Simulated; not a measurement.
**FeCo3: convergence and cost**

This session on FeCo3 sets out to test the length of the Broyden history.

Program: an electronic-structure code. Level of theory: DFT PBEsol, scalar-relativistic, plane waves, PAW. These are calculated values, not measurements.

1 further run of the same task is left out (it didn't finish). Runs told in other sessions of the task aren't counted.

### Step 1. The system as given

The structure is tetragonal, space group P4/mmm (No. 123). Conventional cell: a = 2.466 Å, b = 2.466 Å, c = 7.063 Å, α = 90.00°, β = 90.00°, γ = 90.00°. Fe (site symmetry 4/mmm) has 4 Fe at 2.47 Å and 8 Co at 2.50 Å in its first shell of neighbours. Around Co (site symmetry 4mm) lie 8 Co at 2.46 to 2.47 Å and 4 Fe at 2.50 Å. Around Co (site symmetry 4/mmm) lie 12 Co at 2.46 to 2.47 Å.

Coordinates:

```cif
data_structure
_symmetry_space_group_name_H-M 'P4/mmm'
_symmetry_Int_Tables_number 123
_cell_length_a 2.4660
_cell_length_b 2.4660
_cell_length_c 7.0635
_cell_angle_alpha 90.000
_cell_angle_beta 90.000
_cell_angle_gamma 90.000
_cell_volume 42.95
loop_
_atom_site_label
_atom_site_type_symbol
_atom_site_symmetry_multiplicity
_atom_site_Wyckoff_symbol
_atom_site_fract_x
_atom_site_fract_y
_atom_site_fract_z
_atom_site_occupancy
Fe1 Fe 1 a 0.00000 0.00000 0.00000 1
Co1 Co 2 h 0.50000 0.50000 0.74540 1
Co2 Co 1 b 0.00000 0.00000 0.50000 1
```

Source of the structure: the Materials Project (structure only). It is taken as it stands there.

### Step 2. The base run, which the others are set against

The input, input.yaml:

```yaml
crystal:
  lattice:
    - [2.46601, 0.0, 0.0]
    - [0.0, 2.46601, 0.0]
    - [0.0, 0.0, 7.063459]
  atoms:
    - { symbol: Fe, position: [0.0, 0.0, 0.0], spin: 2.76 }
    - { symbol: Co, position: [0.5, 0.5, 0.745404], spin: 1.86 }
    - { symbol: Co, position: [0.0, 0.0, 0.5], spin: 1.91 }
    - { symbol: Co, position: [0.5, 0.5, 0.254596], spin: 1.86 }
basis:
  ecutwfc: 420
kpoints:
  mp_grid: { grid: [16, 16, 6] }
hamiltonian:
  xc: pbesol
scf:
  occupations: { method: gaussian, width: 0.1 }
output:
  forces: true
  stress: true
  eigenvalues: true
  populations: true
magnetization:
  spin_polarized: true
```


### Step 3. Length of the Broyden history set to 2

The input, input.yaml:

```yaml
crystal:
  lattice:
    - [2.46601, 0.0, 0.0]
    - [0.0, 2.46601, 0.0]
    - [0.0, 0.0, 7.063459]
  atoms:
    - { symbol: Fe, position: [0.0, 0.0, 0.0], spin: 2.67 }
    - { symbol: Co, position: [0.5, 0.5, 0.745404], spin: 1.82 }
    - { symbol: Co, position: [0.0, 0.0, 0.5], spin: 1.9 }
    - { symbol: Co, position: [0.5, 0.5, 0.254596], spin: 1.82 }
basis:
  ecutwfc: 420
kpoints:
  mp_grid: { grid: [16, 16, 6] }
hamiltonian:
  xc: pbesol
scf:
  occupations: { method: gaussian, width: 0.1 }
  mixing: { ndim: 2, algorithm: broyden }
  max_iter: 120
  lower_state_search: "off"
  initial_density: { chi_scale: 0, normalization: atom }
output:
  forces: true
  stress: true
  eigenvalues: true
  populations: true
magnetization:
  spin_polarized: true
```

Launch:

```sh
$ dft run input.yaml --threads 1 --pin off --max-ram 2560MiB --backend cpu --events-out ev --progress --plain --runs-dir out
```

The program printed:

```text
Warning: RAYON_NUM_THREADS=1 ignored (pool sized by the plan → 1); use --threads N
Engine: dft, x86_64-unknown-linux-gnu
Pseudopotentials: kind: paw
Pseudopotential: Fe, paw, valence charge 16, recommended cutoff 420 eV (normal), Fe.paw
Pseudopotential: Co, paw, valence charge 17, recommended cutoff 420 eV (normal), Co.paw
Functional definition: PBEsol
  exchange = pbesol_x
  correlation = pbesol_c
Crystal: 4 atoms, lattice volume = 42.954 Å³
Basis set: ecut = 420 eV, 807 PW (Γ), exchange–correlation on 36×36×96 points (8 copies of the dense FFT grid, shifted against one another)
Bands: 46, of which v1, the nominal top of the filled ones, is band 34 counted from 1 (33 counted from 0)
Symmetry: 16 space group operations
Space group: P4/mmm (ITA 123), of the structure as read, at distance tolerance 3.5e-5 Å
Magnetic group: BNS 123.339 (UNI 999), of the structure as read, at distance tolerance 3.5e-5 Å
k-points: 180 of 1536
Non-local potential: Fe, projectors of the file, l = 0: 3, l = 1: 2, l = 2: 3, l = 3: 1
Non-local potential: Co, projectors of the file, l = 0: 3, l = 1: 2, l = 2: 3, l = 3: 1
PAW form: soft (Blöchl's): semilocal exchange-correlation on the pseudo side does not see the compensation charge
PAW frozen core: Fe, regenerated for the run's functional, and the local potential with it (the file was generated under x = pbe(κ = 0.804, μ = 0.2195149727645171), c = pbe(β = 0.06672455060314922))
PAW frozen core: Co, regenerated for the run's functional, and the local potential with it (the file was generated under x = pbe(κ = 0.804, μ = 0.2195149727645171), c = pbe(β = 0.06672455060314922))
PAW one-centre angular grid: Fe, 590 points (default); XC on 64 Gauss nodes
PAW one-centre angular grid: Co, 590 points (default); XC on 64 Gauss nodes
Initial density: superposition of atomic densities (neutral atoms: chi_scale 0, normalization atom)
Starting moments: Σ|m| = 8.21 μB on 4 of 4 sites
Initial wavefunctions: pseudopotential atomic-orbital guess
Functional: x = pbesol(κ = 0.804, μ = 0.12345679012345678), c = pbesol(β = 0.046)
iter 1 solved again at ethr=2.49e-3 eV; its pass at ethr=3.10e-3 eV (dr2=1.67e0 eV) is discarded
SCF iter   1: F=—  HF=-19727.600186 eV  |F-HF|=—  |Δ(HF+E_count)|=         —  Δρ=5.47e-2 (↑3.75e-2 ↓5.47e-2)  dr2=1.67e0  dr2_m=2.36e-1  M=7.189 μB ∫|m|=7.297 μB  β_m=0.30  ethr=2.49e-3  ⟨swp⟩=1.6  Hψ=73373  notcnv=0
preconditioner: auto → Kerker (q_TF=auto, 2.938 Å⁻¹)  [metal: Δε(μ)=0.003 eV  Ē_g=9.301 eV  σ=0.100 eV  W_gap=0.02  n_scr=18 (ndim 2)  ℏωp=33.5 eV  f_vac=0.000  D(μ)=4.48/eV (n_scr^D=56)]
spin=Collinear: Kerker preconditioning applied to the charge; magnetization (m = ρ↑ − ρ↓) channel mixes plain (no charge-response kernel on spin).
SCF iter   2: F=—  HF=-19727.561230 eV  |F-HF|=—  |Δ(HF+E_count)|=   3.90e-2  Δρ=4.68e-2 (↑1.42e-2 ↓4.68e-2)  dr2=7.67e-1  dr2_m=2.24e-1  M=7.276 μB ∫|m|=7.449 μB  β_m=0.30  ethr=2.49e-3  ⟨swp⟩=2.2  Hψ=24008  notcnv=0  κ⁻¹=1.0e0(r=1)
SCF iter   3: F=—  HF=-19727.624298 eV  |F-HF|=—  |Δ(HF+E_count)|=   6.31e-2  Δρ=3.78e-2 (↑1.50e-2 ↓3.78e-2)  dr2=7.18e-1  dr2_m=1.32e-1  M=7.198 μB ∫|m|=7.434 μB  β_m=0.30  ethr=1.15e-3  ⟨swp⟩=2.0  Hψ=21950  notcnv=0  defer=1187  κ⁻¹=1.1e-1(r=2)
SCF iter   4: F=—  HF=-19727.622621 eV  |F-HF|=—  |Δ(HF+E_count)|=   1.68e-3  Δρ=1.44e-2 (↑1.22e-2 ↓1.44e-2)  dr2=5.74e-2  dr2_m=5.42e-2  M=7.218 μB ∫|m|=7.498 μB  β_m=0.30  ethr=1.07e-3  ⟨swp⟩=2.0  Hψ=18660  notcnv=0  defer=1465  κ⁻¹=3.7e-2(r=2)
SCF iter   5: F=—  HF=-19727.650095 eV  |F-HF|=—  |Δ(HF+E_count)|=   2.75e-2  Δρ=1.44e-2 (↑8.83e-3 ↓1.44e-2)  dr2=5.85e-2  dr2_m=4.54e-2  M=7.247 μB ∫|m|=7.564 μB  β_m=1.00  ethr=8.57e-5  ⟨swp⟩=2.1  Hψ=19852  notcnv=0  defer=1493  κ⁻¹=2.4e-1(r=2)
SCF iter   6: F=—  HF=-19727.663523 eV  |F-HF|=—  |Δ(HF+E_count)|=   1.34e-2  Δρ=4.51e-3 (↑3.87e-3 ↓4.51e-3)  dr2=1.25e-2  dr2_m=2.73e-3  M=7.221 μB ∫|m|=7.632 μB  β_m=0.30  ethr=8.57e-5  ⟨swp⟩=2.0  Hψ=23248  notcnv=0  defer=1505  κ⁻¹=1.3e-2(r=2)
SCF iter   7: F=—  HF=-19727.677036 eV  |F-HF|=—  |Δ(HF+E_count)|=   1.35e-2  Δρ=7.47e-3 (↑3.52e-3 ↓7.47e-3)  dr2=1.92e-2  dr2_m=7.61e-3  M=7.231 μB ∫|m|=7.651 μB  β_m=0.30  ethr=1.86e-5  ⟨swp⟩=2.0  Hψ=24466  notcnv=0  defer=1511  κ⁻¹=4.6e-1(r=2)
SCF iter   8: F=—  HF=-19727.682580 eV  |F-HF|=—  |Δ(HF+E_count)|=   5.54e-3  Δρ=3.21e-3 (↑3.21e-3 ↓2.81e-3)  dr2=2.81e-3  dr2_m=2.26e-3  M=7.239 μB ∫|m|=7.667 μB  β_m=1.00  ethr=1.86e-5  ⟨swp⟩=1.2  Hψ=16227  notcnv=0  defer=1511  κ⁻¹=7.6e-3(r=2)
SCF iter   9: F=—  HF=-19727.686013 eV  |F-HF|=—  |Δ(HF+E_count)|=   3.43e-3  Δρ=1.75e-3 (↑1.75e-3 ↓1.17e-3)  dr2=1.64e-3  dr2_m=2.07e-4  M=7.242 μB ∫|m|=7.686 μB  β_m=0.30  ethr=4.20e-6  ⟨swp⟩=2.0  Hψ=25688  notcnv=0  defer=1511  κ⁻¹=5.9e-2(r=2)
SCF iter  10: F=—  HF=-19727.688685 eV  |F-HF|=—  |Δ(HF+E_count)|=   2.67e-3  Δρ=1.76e-3 (↑1.76e-3 ↓1.56e-3)  dr2=1.58e-3  dr2_m=5.79e-4  M=7.252 μB ∫|m|=7.699 μB  β_m=0.30  ethr=2.45e-6  ⟨swp⟩=1.0  Hψ=14942  notcnv=0  defer=1511  κ⁻¹=3.1e-1(r=2)
SCF iter  11: F=—  HF=-19727.690399 eV  |F-HF|=—  |Δ(HF+E_count)|=   1.71e-3  Δρ=1.52e-3 (↑1.52e-3 ↓8.01e-4)  dr2=5.94e-4  dr2_m=3.62e-4  M=7.255 μB ∫|m|=7.704 μB  β_m=1.00  ethr=2.36e-6  ⟨swp⟩=1.6  Hψ=21541  notcnv=0  defer=1511  κ⁻¹=2.5e-2(r=2)
SCF iter  12: F=—  HF=-19727.690764 eV  |F-HF|=—  |Δ(HF+E_count)|=   3.65e-4  Δρ=5.58e-4 (↑5.58e-4 ↓2.32e-4)  dr2=1.49e-4  dr2_m=3.00e-5  M=7.258 μB ∫|m|=7.711 μB  β_m=1.00  ethr=8.87e-7  ⟨swp⟩=2.0  Hψ=27021  notcnv=0  defer=1511  κ⁻¹=2.1e-1(r=2)
SCF iter  13: F=—  HF=-19727.691115 eV  |F-HF|=—  |Δ(HF+E_count)|=   3.51e-4  Δρ=4.52e-4 (↑3.87e-4 ↓4.52e-4)  dr2=1.56e-4  dr2_m=2.43e-5  M=7.262 μB ∫|m|=7.716 μB  β_m=1.20  ethr=2.22e-7  ⟨swp⟩=1.6  Hψ=18270  notcnv=0  defer=1511
Mixer restart at iter 13: flushing history
spin-set hold released at iteration 13 (site moments contracting): the magnetisation degrees of freedom join the quasi-Newton model from the next iteration; the mixer history was flushed
SCF iter  14: F=—  HF=-19727.691389 eV  |F-HF|=—  |Δ(HF+E_count)|=   2.73e-4  Δρ=5.30e-4 (↑1.61e-4 ↓5.30e-4)  dr2=1.28e-4  dr2_m=2.89e-5  M=7.265 μB ∫|m|=7.720 μB  β_m=1.20  ethr=2.22e-7  ⟨swp⟩=2.2  Hψ=21130  notcnv=0  defer=1511  κ⁻¹=1.0e0(r=1)
SCF iter  15: F=—  HF=-19727.691493 eV  |F-HF|=—  |Δ(HF+E_count)|=   1.04e-4  Δρ=2.78e-4 (↑1.60e-4 ↓2.78e-4)  dr2=3.88e-5  dr2_m=5.65e-6  M=7.266 μB ∫|m|=7.722 μB  β_m=1.20  ethr=1.91e-7  ⟨swp⟩=1.0  Hψ=14974  notcnv=0  defer=1511  κ⁻¹=2.2e-2(r=2)
SCF iter  16: F=—  HF=-19727.691737 eV  |F-HF|=—  |Δ(HF+E_count)|=   2.44e-4  Δρ=2.44e-4 (↑9.96e-5 ↓2.44e-4)  dr2=3.61e-5  dr2_m=3.96e-6  M=7.269 μB ∫|m|=7.727 μB  β_m=1.20  ethr=5.79e-8  ⟨swp⟩=2.0  Hψ=27052  notcnv=0  defer=1511  κ⁻¹=5.3e-2(r=2)
SCF iter  17: F=—  HF=-19727.691626 eV  |F-HF|=—  |Δ(HF+E_count)|=   1.12e-4  Δρ=2.15e-4 (↑1.22e-4 ↓2.15e-4)  dr2=2.38e-5  dr2_m=3.41e-6  M=7.268 μB ∫|m|=7.724 μB  β_m=1.20  ethr=5.38e-8  ⟨swp⟩=2.1  Hψ=23840  notcnv=0  defer=1511  κ⁻¹=6.1e-2(r=2)
SCF iter  18: F=—  HF=-19727.691631 eV  |F-HF|=—  |Δ(HF+E_count)|=   5.33e-6  Δρ=2.27e-4 (↑1.20e-4 ↓2.27e-4)  dr2=2.67e-5  dr2_m=3.85e-6  M=7.268 μB ∫|m|=7.724 μB  β_m=1.20  ethr=3.56e-8  ⟨swp⟩=1.0  Hψ=14924  notcnv=0  defer=1511  κ⁻¹=2.1e-2(r=2)
SCF iter  19: F=—  HF=-19727.691722 eV  |F-HF|=—  |Δ(HF+E_count)|=   9.09e-5  Δρ=2.89e-4 (↑9.09e-5 ↓2.89e-4)  dr2=4.13e-5  dr2_m=7.18e-6  M=7.269 μB ∫|m|=7.726 μB  β_m=1.20  ethr=3.56e-8  ⟨swp⟩=2.1  Hψ=23718  notcnv=0  defer=1511  κ⁻¹=1.2e-2(r=2)
SCF iter  20: F=—  HF=-19727.691708 eV  |F-HF|=—  |Δ(HF+E_count)|=   1.42e-5  Δρ=2.81e-4 (↑9.74e-5 ↓2.81e-4)  dr2=4.17e-5  dr2_m=6.60e-6  M=7.269 μB ∫|m|=7.726 μB  β_m=1.20  ethr=3.56e-8  ⟨swp⟩=1.0  Hψ=14946  notcnv=0  defer=1511  κ⁻¹=3.4e-2(r=2)
SCF iter  21: F=—  HF=-19727.691683 eV  |F-HF|=—  |Δ(HF+E_count)|=   2.45e-5  Δρ=2.48e-4 (↑1.23e-4 ↓2.48e-4)  dr2=3.54e-5  dr2_m=4.27e-6  M=7.269 μB ∫|m|=7.726 μB  β_m=1.20  ethr=3.56e-8  ⟨swp⟩=1.0  Hψ=14903  notcnv=0  defer=1511  κ⁻¹=9.2e-2(r=2)
SCF iter  22: F=—  HF=-19727.691769 eV  |F-HF|=—  |Δ(HF+E_count)|=   8.61e-5  Δρ=1.84e-4 (↑1.14e-4 ↓1.84e-4)  dr2=1.40e-5  dr2_m=1.46e-6  M=7.270 μB ∫|m|=7.728 μB  β_m=1.20  ethr=3.56e-8  ⟨swp⟩=2.2  Hψ=23784  notcnv=0  defer=1511  κ⁻¹=5.7e-2(r=2)
SCF iter  23: F=—  HF=-19727.691848 eV  |F-HF|=—  |Δ(HF+E_count)|=   7.88e-5  Δρ=1.33e-4 (↑7.47e-5 ↓1.33e-4)  dr2=8.00e-6  dr2_m=8.57e-7  M=7.273 μB ∫|m|=7.731 μB  β_m=1.20  ethr=2.09e-8  ⟨swp⟩=2.0  Hψ=27030  notcnv=0  defer=1511  κ⁻¹=2.4e-1(r=2)
SCF iter  24: F=—  HF=-19727.691864 eV  |F-HF|=—  |Δ(HF+E_count)|=   1.57e-5  Δρ=7.28e-5 (↑5.35e-5 ↓7.28e-5)  dr2=2.92e-6  dr2_m=6.96e-8  M=7.274 μB ∫|m|=7.734 μB  β_m=1.20  ethr=1.19e-8  ⟨swp⟩=2.0  Hψ=26794  notcnv=0  defer=1511  κ⁻¹=1.2e-1(r=2)
SCF iter  25: F=—  HF=-19727.691860 eV  |F-HF|=—  |Δ(HF+E_count)|=   3.28e-6  Δρ=4.04e-5 (↑4.04e-5 ↓3.95e-5)  dr2=1.61e-6  dr2_m=1.38e-7  M=7.275 μB ∫|m|=7.735 μB  β_m=1.20  ethr=4.36e-9  ⟨swp⟩=2.0  Hψ=26997  notcnv=0  defer=1511  κ⁻¹=4.7e-1(r=2)
SCF iter  26: F=—  HF=-19727.691864 eV  |F-HF|=—  |Δ(HF+E_count)|=   3.55e-6  Δρ=2.99e-5 (↑2.55e-5 ↓2.99e-5)  dr2=7.46e-7  dr2_m=1.59e-8  M=7.275 μB ∫|m|=7.734 μB  β_m=1.20  ethr=2.40e-9  ⟨swp⟩=2.0  Hψ=26798  notcnv=0  defer=1511  κ⁻¹=1.9e-2(r=2)
SCF iter  27: F=—  HF=-19727.691863 eV  |F-HF|=—  |Δ(HF+E_count)|=   1.13e-6  Δρ=3.30e-5 (↑1.41e-5 ↓3.30e-5)  dr2=5.91e-7  dr2_m=6.08e-8  M=7.275 μB ∫|m|=7.735 μB  β_m=1.20  ethr=1.11e-9  ⟨swp⟩=2.2  Hψ=20694  notcnv=0  defer=1511  κ⁻¹=1.6e-1(r=2)
SCF iter  28: F=—  HF=-19727.691864 eV  |F-HF|=—  |Δ(HF+E_count)|=   1.02e-6  Δρ=1.25e-5 (↑5.93e-6 ↓1.25e-5)  dr2=1.03e-7  dr2_m=1.22e-8  M=7.275 μB ∫|m|=7.734 μB  β_m=1.20  ethr=8.81e-10  ⟨swp⟩=2.0  Hψ=25850  notcnv=0  defer=1511  κ⁻¹=3.1e-2(r=2)
SCF iter  29: F=—  HF=-19727.691864 eV  |F-HF|=—  |Δ(HF+E_count)|=   3.65e-8  Δρ=1.10e-5 (↑5.37e-6 ↓1.10e-5)  dr2=3.69e-8  dr2_m=6.59e-9  M=7.275 μB ∫|m|=7.734 μB  β_m=1.20  ethr=1.49e-10  ⟨swp⟩=7.5  Hψ=58581  notcnv=0  κ⁻¹=2.9e-1(r=2)
iter 30 met the thresholds in force, and the SCF goes on: an eigenvalue changes by 0.73 meV, over its tolerance of 0.50 meV (output.eigenvalues, Limitations)
SCF iter  30: F=-19727.691864 eV  HF=-19727.691864 eV  |F-HF|=2.64e-8  |Δ(HF+E_count)|=   9.84e-8  Δρ=5.99e-6 (↑3.92e-6 ↓5.99e-6)  dr2=2.58e-8  dr2_m=1.52e-9  M=7.275 μB ∫|m|=7.734 μB  β_m=1.20  ethr=5.50e-11  ⟨swp⟩=3.1  Hψ=42238  notcnv=0  κ⁻¹=9.0e-3(r=2)
SCF iter  31: F=-19727.691864 eV  HF=-19727.691864 eV  |F-HF|=1.14e-8  |Δ(HF+E_count)|=   2.24e-8  Δρ=4.41e-6 (↑2.51e-6 ↓4.41e-6)  dr2=1.45e-8  dr2_m=1.94e-9  M=7.275 μB ∫|m|=7.734 μB  ethr=3.85e-11  ⟨swp⟩=1.9  Hψ=47930  notcnv=0
SCF 1 converged in 31 iterations: F = -19727.691864 eV  dr2 = 1.45e-8
this state was not tested for a lower state beside it, because the mixer in use, unlike msr1, does not test its closes by its own steps (another_mixer; see scf.mixing.algorithm and scf.lower_state_search)
SCF converged after 31 iterations
an eigenvalue changed by more than its tolerance at an iteration that met the thresholds in force, so the SCF went on 1 time: the last check found none over its tolerance
Magnetization: 7.2746 μB (37.1373 up, 29.8627 down)
Absolute magnetization: 7.7358 μB (∫|ρ↑−ρ↓|, with the PAW one-centre terms)
Spin contamination: 0.1023 ħ² per cell (⟨S²⟩ above its minimum at these occupations)
Per-site moments (μB) at R_I (Å): [(2.426132351232446, 1.0172291249999998), (1.6584891059391458, 1.014220151917746), (1.7252726278755444, 1.014220151917746), (1.6584891059391458, 1.014220151917746)]
Free energy (F): -19727.691864 eV
Harris-Foulkes:  -19727.691864 eV  (|F-HF|=1.14e-8)
Internal energy: -19727.670524 eV  (E = F + TS)
E sigma→0 (E₀):  -19727.681194 eV
Entropy (-TS):   -0.021340 eV (-5.335 meV/atom)
Fermi energy:    19.044740 eV
--- Per-component energies (eV) ---
  E_band       = -916.693256
  E_kinetic    = 1714.233784
  E_local      = -10485.358658  (includes V_loc(G=0)·N_el)
  E_nonlocal   = 1587.076715
  E_hartree    = 4395.956226
  E_xc         = -591.214812
  E_vxc        = -766.092521  (∫ρ·V_xc dr)
  E_paw        = -5782.805754  (= ΣΔE_a)
  E_vpaw       = -1758.461367  (= ΣTr[D̂ρ^β])
  E_aug_tail   = 0.001071  (compensation charges beyond the density's cutoff)
  E_ewald      = -10566.303556
  E_core_change = 0.744459  (= ΣΔE_core)
  E_smearing   = -0.021340  (= −TS)
  E_closure    = 0.000000  (closes the sum)
  Σ components = -19727.691864   (vs F -19727.691864, Δ=0.00e0)
--- Forces (eV/Å), atoms counted from 1 ---
  atom   1  Fe    -0.00000000     0.00000000     0.00000000
  atom   2  Co     0.00000000     0.00000000    -0.16213275
  atom   3  Co    -0.00000000    -0.00000000     0.00000000
  atom   4  Co     0.00000000     0.00000000     0.16213275
  max |Σ_I F_I| component: 2.78e-17 eV/Å
--- Stress (GPa, compression-positive) ---
       -2.505291       0.000000       0.000000
        0.000000      -2.505291       0.000000
        0.000000       0.000000      -2.881917
  P = ⅓ Tr σ = -2.6308 GPa (-26.308 kbar)
--- Band table (eV; the first three rows and the last of 360) ---
  k-point 0 ↑: bands = ["-76.8310", "-76.6777", "-76.6721", "-68.8757", "-40.3003", "-40.1223", "-40.1223", "-40.0524", "-39.9932", "-39.9829", "-39.9829", "-39.9667", "-39.9667", "-35.0830", "-34.8827", "-34.8827", "9.8599", "12.6735", "12.6957", "13.6386", "14.3317", "15.2972", "15.3067", "16.3601", "16.4133", "16.4133", "16.8043", "16.8220", "17.4023", "17.4023", "17.4759", "17.4759", "17.4837", "17.5112", "17.9107", "18.0219", "18.4378", "18.7888", "18.7888", "21.3162", "28.6540", "34.0932", "34.0932", "38.5085", "38.5346", "38.5346"]
  k-point 1 ↑: bands = ["-76.8310", "-76.6778", "-76.6720", "-68.8757", "-40.3002", "-40.1222", "-40.1222", "-40.0529", "-39.9928", "-39.9830", "-39.9830", "-39.9666", "-39.9666", "-35.0830", "-34.8827", "-34.8827", "9.9512", "11.9688", "13.2782", "13.6577", "14.3610", "15.0492", "15.5633", "16.3221", "16.4406", "16.4406", "16.8458", "17.0489", "17.1603", "17.1603", "17.4477", "17.5195", "17.7410", "17.7410", "17.8617", "18.0717", "18.4288", "18.7359", "18.7359", "20.8715", "29.2325", "34.2380", "34.2380", "36.6274", "37.3627", "37.3627"]
  k-point 2 ↑: bands = ["-76.8310", "-76.6778", "-76.6720", "-68.8757", "-40.3001", "-40.1222", "-40.1222", "-40.0537", "-39.9921", "-39.9832", "-39.9832", "-39.9664", "-39.9664", "-35.0830", "-34.8827", "-34.8827", "10.2198", "11.2779", "13.6057", "13.7079", "14.4440", "14.8259", "15.8136", "16.2118", "16.5165", "16.5165", "16.9303", "16.9303", "16.9984", "17.3428", "17.5389", "17.6855", "17.7968", "18.0377", "18.0377", "18.1386", "18.4072", "18.5885", "18.5885", "19.8500", "30.6620", "34.5599", "34.6603", "34.6603", "36.2768", "36.2768"]
  k-point 179 ↓: bands = ["-74.6948", "-74.6237", "-74.6237", "-65.9859", "-38.3052", "-38.3052", "-38.1884", "-38.1884", "-38.1545", "-38.1317", "-38.1317", "-38.0674", "-38.0667", "-32.4140", "-32.4140", "-32.2173", "15.2033", "15.2789", "15.4297", "15.6642", "15.8633", "15.8633", "16.1759", "16.1759", "18.6769", "18.6769", "18.8996", "18.8996", "19.8571", "19.8664", "20.0412", "20.4697", "20.5211", "20.5215", "20.7804", "21.6748", "24.2932", "24.2932", "24.4034", "24.4034", "29.8670", "29.9142", "30.2807", "30.4392", "31.5236", "31.5236"]
--- Löwdin populations: 4 sites ---
  site symbol       q [e]    m [muB]
     0     Fe     15.7937     2.4864
     1     Co     16.7671     1.6534
     2     Co     16.7715     1.7138
     3     Co     16.7671     1.6534
  spilling = 0.013440 (of n_electrons = 67.000000)
```

It took 48 s on 1 thread of Intel Xeon 6975P-C (Granite Rapids), shared host; peak memory 0.76 GiB.

Result: -4931.9203 eV/atom at zero smearing, pressure -2.63 GPa, largest force 0.162 eV/Å and no gap on the mesh. Site moments in spheres: Fe +2.43, Co +1.66 (×2), Co +1.73 μB; cell moment 7.27 μB. The log warns that the state wasn't tested for a lower one.

(Part 1 of 4 ends here.)
